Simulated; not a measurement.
# Mg3SeS2: further runs on a relaxed guess, part 3 of 3

This session takes a relaxed cell of Mg3SeS2 and sets out to see whether it has a gap, which orbitals make up the states near it and how charge is shared, tighten the relaxation, compute its phonons and get its elastic tensor.

DFT PBE, scalar-relativistic, plane waves, PAW. The steps go on from the part before.

## 7. Strained cells: the elastic tensor

File input.yaml:

```yaml
crystal:
  lattice:
    - [3.7636684857, 0.0, 0.0]
    - [-1.8818342428, 3.2594325201, 0.0]
    - [0.0, 0.0, 9.2236363351]
  atoms:
    - { symbol: Mg, position: [0.0, 0.0, 0.5] }
    - { symbol: Mg, position: [0.6666666667, 0.3333333333, 0.1756713351] }
    - { symbol: Mg, position: [0.3333333333, 0.6666666667, 0.8243286649] }
    - { symbol: Se, position: [0.0, 0.0, 0.0] }
    - { symbol: S, position: [0.3333333333, 0.6666666667, 0.337755512] }
    - { symbol: S, position: [0.6666666667, 0.3333333333, 0.662244488] }
basis:
  ecutwfc: 420
kpoints:
  mp_grid: { grid: [12, 12, 4] }
hamiltonian:
  xc: pbe
scf:
  occupations: { method: fixed }
output:
  forces: true
  stress: true
  eigenvalues: true
elastic:
  mode: relaxed_ion
  stencil: two_point
```

On the command line:

```
$ dft run input.yaml --threads 1 --pin off --max-ram 2560MiB --backend cpu --events-out ev --progress --plain --runs-dir out
```

The log of the run:

```text
Warning: RAYON_NUM_THREADS=1 ignored (pool sized by the plan → 1); use --threads N
Engine: dft, x86_64-unknown-linux-gnu
Pseudopotentials: kind: paw
Pseudopotential: Mg, paw, valence charge 10, recommended cutoff 420 eV (normal), Mg.paw
Pseudopotential: Se, paw, valence charge 16, recommended cutoff 420 eV (normal), Se.paw
Pseudopotential: S, paw, valence charge 6, recommended cutoff 420 eV (normal), S.paw
Functional definition: PBE
  parameter kappa = 0.804
  parameter beta = 0.06672455060314922
  exchange = pbe_x(kappa = kappa, mu = beta*pi^2/3)
  correlation = pbe_c(beta = beta)
Crystal: 6 atoms, lattice volume = 113.150 Å³
Basis set: ecut = 420 eV, 2227 PW (Γ), exchange–correlation on 54×54×128 points (8 copies of the dense FFT grid, shifted against one another)
Bands: 35, of which v1, the nominal top of the filled ones, is band 29 counted from 1 (28 counted from 0)
Symmetry: 12 space group operations
Space group: P-3m1 (ITA 164), of the structure as read, at distance tolerance 4.8e-5 Å
k-points: 69 of 576
Non-local potential: Mg, projectors of the file, l = 0: 3, l = 1: 2, l = 2: 1
Non-local potential: Se, projectors of the file, l = 0: 2, l = 1: 2, l = 2: 3, l = 3: 1
Non-local potential: S, projectors of the file, l = 0: 2, l = 1: 2, l = 2: 2
PAW form: soft (Blöchl's): semilocal exchange-correlation on the pseudo side does not see the compensation charge
PAW one-centre angular grid: Mg, 110 points (default); XC on 64 Gauss nodes
PAW one-centre angular grid: Se, 590 points (default); XC on 64 Gauss nodes
PAW one-centre angular grid: S, 110 points (default); XC on 64 Gauss nodes
Initial density: superposition of atomic densities (neutral atoms: chi_scale 0, normalization atom), corrected by the library's trained network
Initial wavefunctions: pseudopotential atomic-orbital guess
Functional: x = pbe(κ = 0.804, μ = 0.2195149727645171), c = pbe(β = 0.06672455060314922)
SCF iter   1: F=—  HF=-13052.796509 eV  |F-HF|=—  |Δ(HF+E_count)|=         —  Δρ=7.84e-4  dr2=9.99e-4  ethr=1.77e-3  ⟨swp⟩=4.9  Hψ=8424  notcnv=0  defer=253
preconditioner: auto → Resta (q_TF=auto, 2.441 Å⁻¹)  ε∞=4.0  [insulator: Δε(μ)=1.939 eV  Ē_g=9.909 eV  n_scr=36 (ndim 8)  ℏωp=17.1 eV  f_vac=0.000  ε∞_Penn≈4.0]
SCF iter   2: F=—  HF=-13052.793760 eV  |F-HF|=—  |Δ(HF+E_count)|=   2.75e-3  Δρ=4.43e-4  dr2=3.48e-4  ethr=1.72e-6  ⟨swp⟩=2.7  Hψ=4940  notcnv=0  defer=276
SCF iter   3: F=—  HF=-13052.793763 eV  |F-HF|=—  |Δ(HF+E_count)|=   3.11e-6  Δρ=1.64e-4  dr2=2.32e-5  ethr=6.00e-7  ⟨swp⟩=2.0  Hψ=3244  notcnv=0  defer=275
SCF iter   4: F=—  HF=-13052.793641 eV  |F-HF|=—  |Δ(HF+E_count)|=   1.22e-4  Δρ=6.94e-5  dr2=4.36e-6  ethr=4.00e-8  ⟨swp⟩=2.0  Hψ=4300  notcnv=0  defer=163
SCF iter   5: F=—  HF=-13052.793642 eV  |F-HF|=—  |Δ(HF+E_count)|=   5.12e-8  Δρ=1.73e-5  dr2=3.93e-7  ethr=7.51e-9  ⟨swp⟩=2.0  Hψ=4292  notcnv=0  defer=123
SCF iter   6: F=—  HF=-13052.793641 eV  |F-HF|=—  |Δ(HF+E_count)|=   1.31e-7  Δρ=6.52e-6  dr2=3.83e-8  ethr=6.78e-10  ⟨swp⟩=2.0  Hψ=3036  notcnv=0  defer=123
SCF iter   7: F=—  HF=-13052.793641 eV  |F-HF|=—  |Δ(HF+E_count)|=   1.60e-8  Δρ=1.04e-6  dr2=1.42e-9  ethr=6.60e-11  ⟨swp⟩=2.0  Hψ=4302  notcnv=0  defer=123
SCF iter   8: F=—  HF=-13052.793641 eV  |F-HF|=—  |Δ(HF+E_count)|=  2.62e-10  Δρ=5.50e-7  dr2=4.07e-10  ethr=2.45e-12  ⟨swp⟩=2.0  Hψ=4095  notcnv=0  defer=123
SCF iter   9: F=—  HF=-13052.793641 eV  |F-HF|=—  |Δ(HF+E_count)|=  2.31e-10  Δρ=8.62e-8  dr2=8.40e-12  ethr=7.02e-13 (applied; sched 1.00e-12)  ⟨swp⟩=2.0  Hψ=4095  notcnv=0  defer=123
SCF iter  10: F=—  HF=-13052.793641 eV  |F-HF|=—  |Δ(HF+E_count)|=  3.64e-12  Δρ=1.24e-8  dr2=1.43e-13  ethr=1.45e-14 (applied; sched 1.00e-12)  ⟨swp⟩=2.0  Hψ=3118  notcnv=0  defer=123
SCF iter  11: F=-13052.793641 eV  HF=-13052.793641 eV  |F-HF|=3.64e-12  |Δ(HF+E_count)|=  1.82e-12  Δρ=2.47e-9  dr2=6.76e-15  ethr=1.00e-12  ⟨swp⟩=10.2  Hψ=11184  notcnv=0
SCF 1 converged in 11 iterations: F = -13052.793641 eV  dr2 = 6.76e-15
relax step   1: F+E_penalty+E_count = -13052.79364139 eV  Δ(F+E_penalty+E_count) = +0.000e0 eV  max|allowed force component| = 3.551e-4 eV/Å  Δτ_max = 0.0000 Å  (11 SCF iters, accepted)
Initial density: handed on by an earlier stage of this run
Initial wavefunctions: pseudopotential atomic-orbital guess (no wavefunctions were taken with the density)
iter 1 solved again at ethr=1.16e-7 eV; its pass at ethr=3.10e-3 eV (dr2=6.73e-5 eV) is discarded
SCF iter   1: F=—  HF=-13052.793759 eV  |F-HF|=—  |Δ(HF+E_count)|=         —  Δρ=6.41e-5  dr2=1.76e-5  ethr=1.16e-7  ⟨swp⟩=3.4  Hψ=14229  notcnv=0  defer=274
preconditioner: auto → Resta (q_TF=auto, 2.441 Å⁻¹)  ε∞=4.0  [insulator: Δε(μ)=1.974 eV  Ē_g=9.916 eV  n_scr=36 (ndim 8)  ℏωp=17.1 eV  f_vac=0.000  ε∞_Penn≈4.0]
SCF iter   2: F=—  HF=-13052.793642 eV  |F-HF|=—  |Δ(HF+E_count)|=   1.16e-4  Δρ=2.40e-5  dr2=1.79e-6  ethr=3.04e-8  ⟨swp⟩=2.0  Hψ=2793  notcnv=0  defer=250
SCF iter   3: F=—  HF=-13052.793641 eV  |F-HF|=—  |Δ(HF+E_count)|=   6.99e-7  Δρ=5.51e-6  dr2=5.76e-8  ethr=3.08e-9  ⟨swp⟩=2.0  Hψ=2820  notcnv=0  defer=158
SCF iter   4: F=—  HF=-13052.793641 eV  |F-HF|=—  |Δ(HF+E_count)|=   1.47e-8  Δρ=1.41e-6  dr2=3.00e-9  ethr=9.94e-11  ⟨swp⟩=2.1  Hψ=3924  notcnv=0  defer=158
SCF iter   5: F=—  HF=-13052.793641 eV  |F-HF|=—  |Δ(HF+E_count)|=   1.57e-9  Δρ=7.22e-7  dr2=5.84e-10  ethr=5.17e-12  ⟨swp⟩=2.0  Hψ=4095  notcnv=0  defer=158
SCF iter   6: F=—  HF=-13052.793641 eV  |F-HF|=—  |Δ(HF+E_count)|=  4.18e-11  Δρ=1.45e-7  dr2=2.07e-11  ethr=1.01e-12  ⟨swp⟩=2.0  Hψ=4095  notcnv=0  defer=158
SCF iter   7: F=—  HF=-13052.793641 eV  |F-HF|=—  |Δ(HF+E_count)|=  3.64e-12  Δρ=4.23e-8  dr2=1.54e-12  ethr=3.57e-14 (applied; sched 1.00e-12)  ⟨swp⟩=2.0  Hψ=4302  notcnv=0  defer=158
SCF iter   8: F=—  HF=-13052.793641 eV  |F-HF|=—  |Δ(HF+E_count)|=    0.00e0  Δρ=8.57e-9  dr2=1.03e-13  ethr=2.65e-15 (applied; sched 1.00e-12)  ⟨swp⟩=2.0  Hψ=3161  notcnv=0  defer=158
SCF iter   9: F=-13052.793641 eV  HF=-13052.793641 eV  |F-HF|=0.00e0  |Δ(HF+E_count)|=    0.00e0  Δρ=2.59e-9  dr2=6.05e-15  ethr=1.00e-12  ⟨swp⟩=4.0  Hψ=7504  notcnv=0
SCF 2 converged in 9 iterations: F = -13052.793641 eV  dr2 = 6.05e-15
relax step   2: F+E_penalty+E_count = -13052.79364141 eV  Δ(F+E_penalty+E_count) = -1.292e-8 eV  max|allowed force component| = 8.823e-5 eV/Å  Δτ_max = 0.0001 Å  (9 SCF iters, accepted)
Initial wavefunctions: those handed on with the density
iter 1 solved again at ethr=2.68e-12 eV; its pass at ethr=3.10e-3 eV (dr2=1.55e-9 eV) is discarded
SCF iter   1: F=—  HF=-13052.793754 eV  |F-HF|=—  |Δ(HF+E_count)|=         —  Δρ=1.28e-6  dr2=1.70e-9  ethr=2.68e-12  ⟨swp⟩=2.8  Hψ=8889  notcnv=0  defer=121
preconditioner: auto → Resta (q_TF=auto, 2.441 Å⁻¹)  ε∞=4.0  [insulator: Δε(μ)=1.972 eV  Ē_g=9.915 eV  n_scr=36 (ndim 8)  ℏωp=17.1 eV  f_vac=0.000  ε∞_Penn≈4.0]
SCF iter   2: F=—  HF=-13052.793641 eV  |F-HF|=—  |Δ(HF+E_count)|=   1.12e-4  Δρ=7.54e-7  dr2=6.18e-10  ethr=2.68e-12  ⟨swp⟩=3.0  Hψ=4775  notcnv=0  defer=121
SCF iter   3: F=—  HF=-13052.793641 eV  |F-HF|=—  |Δ(HF+E_count)|=  6.91e-11  Δρ=4.76e-7  dr2=2.15e-10  ethr=1.07e-12  ⟨swp⟩=1.5  Hψ=2385  notcnv=0  defer=121
SCF iter   4: F=—  HF=-13052.793641 eV  |F-HF|=—  |Δ(HF+E_count)|=  3.64e-12  Δρ=8.13e-8  dr2=9.95e-12  ethr=3.71e-13 (applied; sched 1.00e-12)  ⟨swp⟩=2.0  Hψ=3110  notcnv=0  defer=121
SCF iter   5: F=—  HF=-13052.793641 eV  |F-HF|=—  |Δ(HF+E_count)|=  1.82e-12  Δρ=4.19e-8  dr2=2.13e-12  ethr=1.72e-14 (applied; sched 1.00e-12)  ⟨swp⟩=2.0  Hψ=2909  notcnv=0  defer=121
SCF iter   6: F=—  HF=-13052.793641 eV  |F-HF|=—  |Δ(HF+E_count)|=  1.82e-12  Δρ=1.46e-8  dr2=2.51e-13  ethr=3.66e-15 (applied; sched 1.00e-12)  ⟨swp⟩=2.7  Hψ=3848  notcnv=0  defer=121
SCF iter   7: F=-13052.793641 eV  HF=-13052.793641 eV  |F-HF|=0.00e0  |Δ(HF+E_count)|=    0.00e0  Δρ=6.54e-9  dr2=5.02e-14  ethr=1.00e-12  ⟨swp⟩=4.0  Hψ=7384  notcnv=0
SCF 3 converged in 7 iterations: F = -13052.793641 eV  dr2 = 5.02e-14
relax step   3: F+E_penalty+E_count = -13052.79364141 eV  Δ(F+E_penalty+E_count) = -1.495e-9 eV  max|allowed force component| = 1.614e-5 eV/Å  Δτ_max = 0.0000 Å  (7 SCF iters, accepted)
[... from here on, the SCF cycles and remarks between the steps are left out ...]
relax step   1: F+E_penalty+E_count = -13052.79345212 eV  Δ(F+E_penalty+E_count) = +0.000e0 eV  max|allowed force component| = 1.395e-3 eV/Å  Δτ_max = 0.0000 Å  (10 SCF iters, accepted)
relax step   2: F+E_penalty+E_count = -13052.79345265 eV  Δ(F+E_penalty+E_count) = -5.341e-7 eV  max|allowed force component| = 9.521e-4 eV/Å  Δτ_max = 0.0002 Å  (8 SCF iters, accepted)
relax step   3: F+E_penalty+E_count = -13052.79345304 eV  Δ(F+E_penalty+E_count) = -3.874e-7 eV  max|allowed force component| = 1.257e-4 eV/Å  Δτ_max = 0.0004 Å  (7 SCF iters, accepted)
relax step   4: F+E_penalty+E_count = -13052.79345305 eV  Δ(F+E_penalty+E_count) = -6.792e-9 eV  max|allowed force component| = 1.864e-5 eV/Å  Δτ_max = 0.0000 Å  (7 SCF iters, accepted)
relax step   1: F+E_penalty+E_count = -13052.79345277 eV  Δ(F+E_penalty+E_count) = +0.000e0 eV  max|allowed force component| = 1.400e-3 eV/Å  Δτ_max = 0.0000 Å  (10 SCF iters, accepted)
relax step   2: F+E_penalty+E_count = -13052.79345371 eV  Δ(F+E_penalty+E_count) = -9.416e-7 eV  max|allowed force component| = 1.282e-4 eV/Å  Δτ_max = 0.0006 Å  (8 SCF iters, accepted)
relax step   3: F+E_penalty+E_count = -13052.79345371 eV  Δ(F+E_penalty+E_count) = -3.098e-9 eV  max|allowed force component| = 3.757e-5 eV/Å  Δτ_max = 0.0000 Å  (6 SCF iters, accepted)
relax step   1: F+E_penalty+E_count = -13052.79345096 eV  Δ(F+E_penalty+E_count) = +0.000e0 eV  max|allowed force component| = 6.616e-4 eV/Å  Δτ_max = 0.0000 Å  (10 SCF iters, accepted)
relax step   2: F+E_penalty+E_count = -13052.79345101 eV  Δ(F+E_penalty+E_count) = -5.004e-8 eV  max|allowed force component| = 1.514e-5 eV/Å  Δτ_max = 0.0001 Å  (8 SCF iters, accepted)
iter 1 solved again at ethr=2.11e-12 eV; its pass at ethr=3.10e-3 eV (dr2=1.23e-9 eV) is discarded
SCF iter   1: F=—  HF=-13052.793565 eV  |F-HF|=—  |Δ(HF+E_count)|=         —  Δρ=1.01e-6  dr2=1.17e-9  ethr=2.11e-12  ⟨swp⟩=2.2  Hψ=8295  notcnv=0  defer=114
SCF iter   2: F=—  HF=-13052.793451 eV  |F-HF|=—  |Δ(HF+E_count)|=   1.14e-4  Δρ=5.91e-7  dr2=4.57e-10  ethr=2.02e-12  ⟨swp⟩=3.0  Hψ=4850  notcnv=0  defer=114
SCF iter   3: F=—  HF=-13052.793451 eV  |F-HF|=—  |Δ(HF+E_count)|=  7.28e-11  Δρ=3.64e-7  dr2=1.63e-10  ethr=7.88e-13 (applied; sched 1.00e-12)  ⟨swp⟩=1.6  Hψ=2407  notcnv=0  defer=114
SCF iter   4: F=—  HF=-13052.793451 eV  |F-HF|=—  |Δ(HF+E_count)|=  2.18e-11  Δρ=1.94e-7  dr2=4.28e-11  ethr=2.82e-13 (applied; sched 1.00e-12)  ⟨swp⟩=2.0  Hψ=2754  notcnv=0  defer=114
SCF iter   5: F=—  HF=-13052.793451 eV  |F-HF|=—  |Δ(HF+E_count)|=    0.00e0  Δρ=1.51e-7  dr2=2.63e-11  ethr=7.39e-14 (applied; sched 1.00e-12)  ⟨swp⟩=1.0  Hψ=2301  notcnv=0  defer=114
SCF iter   6: F=—  HF=-13052.793451 eV  |F-HF|=—  |Δ(HF+E_count)|=  1.82e-12  Δρ=1.25e-7  dr2=1.80e-11  ethr=4.53e-14 (applied; sched 1.00e-12)  ⟨swp⟩=1.0  Hψ=2301  notcnv=0  defer=114
SCF iter   7: F=—  HF=-13052.793451 eV  |F-HF|=—  |Δ(HF+E_count)|=    0.00e0  Δρ=1.00e-7  dr2=1.17e-11  ethr=3.10e-14 (applied; sched 1.00e-12)  ⟨swp⟩=1.0  Hψ=2301  notcnv=0  defer=114
SCF iter   8: F=—  HF=-13052.793451 eV  |F-HF|=—  |Δ(HF+E_count)|=    0.00e0  Δρ=5.16e-8  dr2=3.10e-12  ethr=2.01e-14 (applied; sched 1.00e-12)  ⟨swp⟩=2.0  Hψ=2741  notcnv=0  defer=114
SCF iter   9: F=—  HF=-13052.793451 eV  |F-HF|=—  |Δ(HF+E_count)|=  1.82e-12  Δρ=1.88e-8  dr2=4.13e-13  ethr=5.34e-15 (applied; sched 1.00e-12)  ⟨swp⟩=2.0  Hψ=2943  notcnv=0  defer=114
SCF iter  10: F=-13052.793451 eV  HF=-13052.793451 eV  |F-HF|=0.00e0  |Δ(HF+E_count)|=    0.00e0  Δρ=2.06e-10  dr2=3.43e-17  ethr=1.00e-12  ⟨swp⟩=2.4  Hψ=7851  notcnv=0
SCF 16 converged in 10 iterations: F = -13052.793451 eV  dr2 = 3.43e-17
iter 1 solved again at ethr=9.26e-6 eV; its pass at ethr=3.10e-3 eV (dr2=5.37e-3 eV) is discarded
SCF iter   1: F=—  HF=-13052.794219 eV  |F-HF|=—  |Δ(HF+E_count)|=         —  Δρ=3.70e-3  dr2=4.88e-3  ethr=9.26e-6  ⟨swp⟩=2.0  Hψ=12091  notcnv=0  defer=275
preconditioner: auto → Resta (q_TF=auto, 2.440 Å⁻¹)  ε∞=4.0  [insulator: Δε(μ)=1.978 eV  Ē_g=9.912 eV  n_scr=36 (ndim 8)  ℏωp=17.1 eV  f_vac=0.000  ε∞_Penn≈4.0]
SCF iter   2: F=—  HF=-13052.793625 eV  |F-HF|=—  |Δ(HF+E_count)|=   5.95e-4  Δρ=1.88e-3  dr2=1.20e-3  ethr=8.41e-6  ⟨swp⟩=3.0  Hψ=4059  notcnv=0  defer=276
SCF iter   3: F=—  HF=-13052.793566 eV  |F-HF|=—  |Δ(HF+E_count)|=   5.85e-5  Δρ=1.71e-4  dr2=1.94e-5  ethr=2.07e-6  ⟨swp⟩=2.0  Hψ=4023  notcnv=0  defer=276
SCF iter   4: F=—  HF=-13052.793450 eV  |F-HF|=—  |Δ(HF+E_count)|=   1.16e-4  Δρ=4.69e-5  dr2=1.65e-6  ethr=3.34e-8  ⟨swp⟩=2.0  Hψ=4094  notcnv=0  defer=128
SCF iter   5: F=—  HF=-13052.793451 eV  |F-HF|=—  |Δ(HF+E_count)|=   6.90e-7  Δρ=1.74e-5  dr2=2.29e-7  ethr=2.84e-9  ⟨swp⟩=2.0  Hψ=4094  notcnv=0  defer=119
SCF iter   6: F=—  HF=-13052.793451 eV  |F-HF|=—  |Δ(HF+E_count)|=   7.35e-8  Δρ=2.62e-6  dr2=1.01e-8  ethr=3.95e-10  ⟨swp⟩=2.1  Hψ=3936  notcnv=0  defer=119
SCF iter   7: F=—  HF=-13052.793451 eV  |F-HF|=—  |Δ(HF+E_count)|=   4.17e-9  Δρ=7.08e-7  dr2=6.99e-10  ethr=1.74e-11  ⟨swp⟩=3.0  Hψ=4267  notcnv=0  defer=119
SCF iter   8: F=—  HF=-13052.793451 eV  |F-HF|=—  |Δ(HF+E_count)|=  1.00e-10  Δρ=1.37e-7  dr2=1.79e-11  ethr=1.20e-12  ⟨swp⟩=2.0  Hψ=3128  notcnv=0  defer=119
SCF iter   9: F=—  HF=-13052.793451 eV  |F-HF|=—  |Δ(HF+E_count)|=  1.82e-11  Δρ=2.67e-8  dr2=7.46e-13  ethr=3.09e-14 (applied; sched 1.00e-12)  ⟨swp⟩=2.0  Hψ=3803  notcnv=0  defer=119
SCF iter  10: F=-13052.793451 eV  HF=-13052.793451 eV  |F-HF|=0.00e0  |Δ(HF+E_count)|=    0.00e0  Δρ=5.94e-9  dr2=4.61e-14  ethr=1.00e-12  ⟨swp⟩=4.0  Hψ=8695  notcnv=0
SCF 17 converged in 10 iterations: F = -13052.793451 eV  dr2 = 4.61e-14
relax step   1: F+E_penalty+E_count = -13052.79345087 eV  Δ(F+E_penalty+E_count) = +0.000e0 eV  max|allowed force component| = 6.747e-4 eV/Å  Δτ_max = 0.0000 Å  (10 SCF iters, accepted)
Step cancelled. What follows is not a result of the run: it is the report of the last solve that finished, which converged after 10 SCF iterations.
Free energy (F): -13052.793451 eV
Harris-Foulkes:  -13052.793451 eV  (|F-HF|=0.00e0)
Internal energy: -13052.793451 eV  (E = F + TS)
E sigma→0 (E₀):  -13052.793451 eV
Fermi energy:    7.071049 eV
--- Per-component energies (eV) ---
  E_band       = -1381.639081
  E_kinetic    = 565.896035
  E_local      = -7728.694447  (includes V_loc(G=0)·N_el)
  E_nonlocal   = -254.874101
  E_hartree    = 3151.555214
  E_xc         = -389.561152
  E_vxc        = -390.845257  (∫ρ·V_xc dr)
  E_paw        = -3989.689355  (= ΣΔE_a)
  E_vpaw       = 123.768879  (= ΣTr[D̂ρ^β])
  E_aug_tail   = -0.000611  (compensation charges beyond the density's cutoff)
  E_ewald      = -4407.425034
  E_smearing   = -0.000000  (= −TS)
  E_closure    = -0.000000  (closes the sum)
  Σ components = -13052.793451   (vs F -13052.793451, Δ=0.00e0)
--- Forces (eV/Å), atoms counted from 1 ---
  atom   1  Mg    -0.00000000    -0.00000000     0.00000000
  atom   2  Mg    -0.00000000     0.00000000    -0.00067470
  atom   3  Mg     0.00000000    -0.00000000     0.00067470
  atom   4  Se    -0.00000000    -0.00000000     0.00000000
  atom   5  S     -0.00000000     0.00000000     0.00005888
  atom   6  S      0.00000000    -0.00000000    -0.00005888
  max |Σ_I F_I| component: 3.61e-18 eV/Å
End of that report.
Error: SIGTERM received: cancelled by the caller after 1 completed ionic steps
```

It took 12 min on 1 thread of Intel Xeon at 2.50GHz (Skylake/Cascade Lake), shared host.

It was stopped at the time limit.

## 8. Results

The summary covers parts 1 to 3.

| quantity | value |
| --- | --- |
| gap | 1.97 eV, indirect on the path |
| Bader charges | Mg +1.66 to +1.67, Se -1.63, S -1.68 e |

**Reading.** The gap is 1.97 eV, with the valence top at Γ and the conduction bottom at M on the path. Of the projected weight, the top eV of the valence band is Se 4p (69 %) and S 3p (30 %), and the lowest eV of the conduction band Mg 3s (87 %). By Bader's charges (1.7 e at most) the bonding is largely ionic.
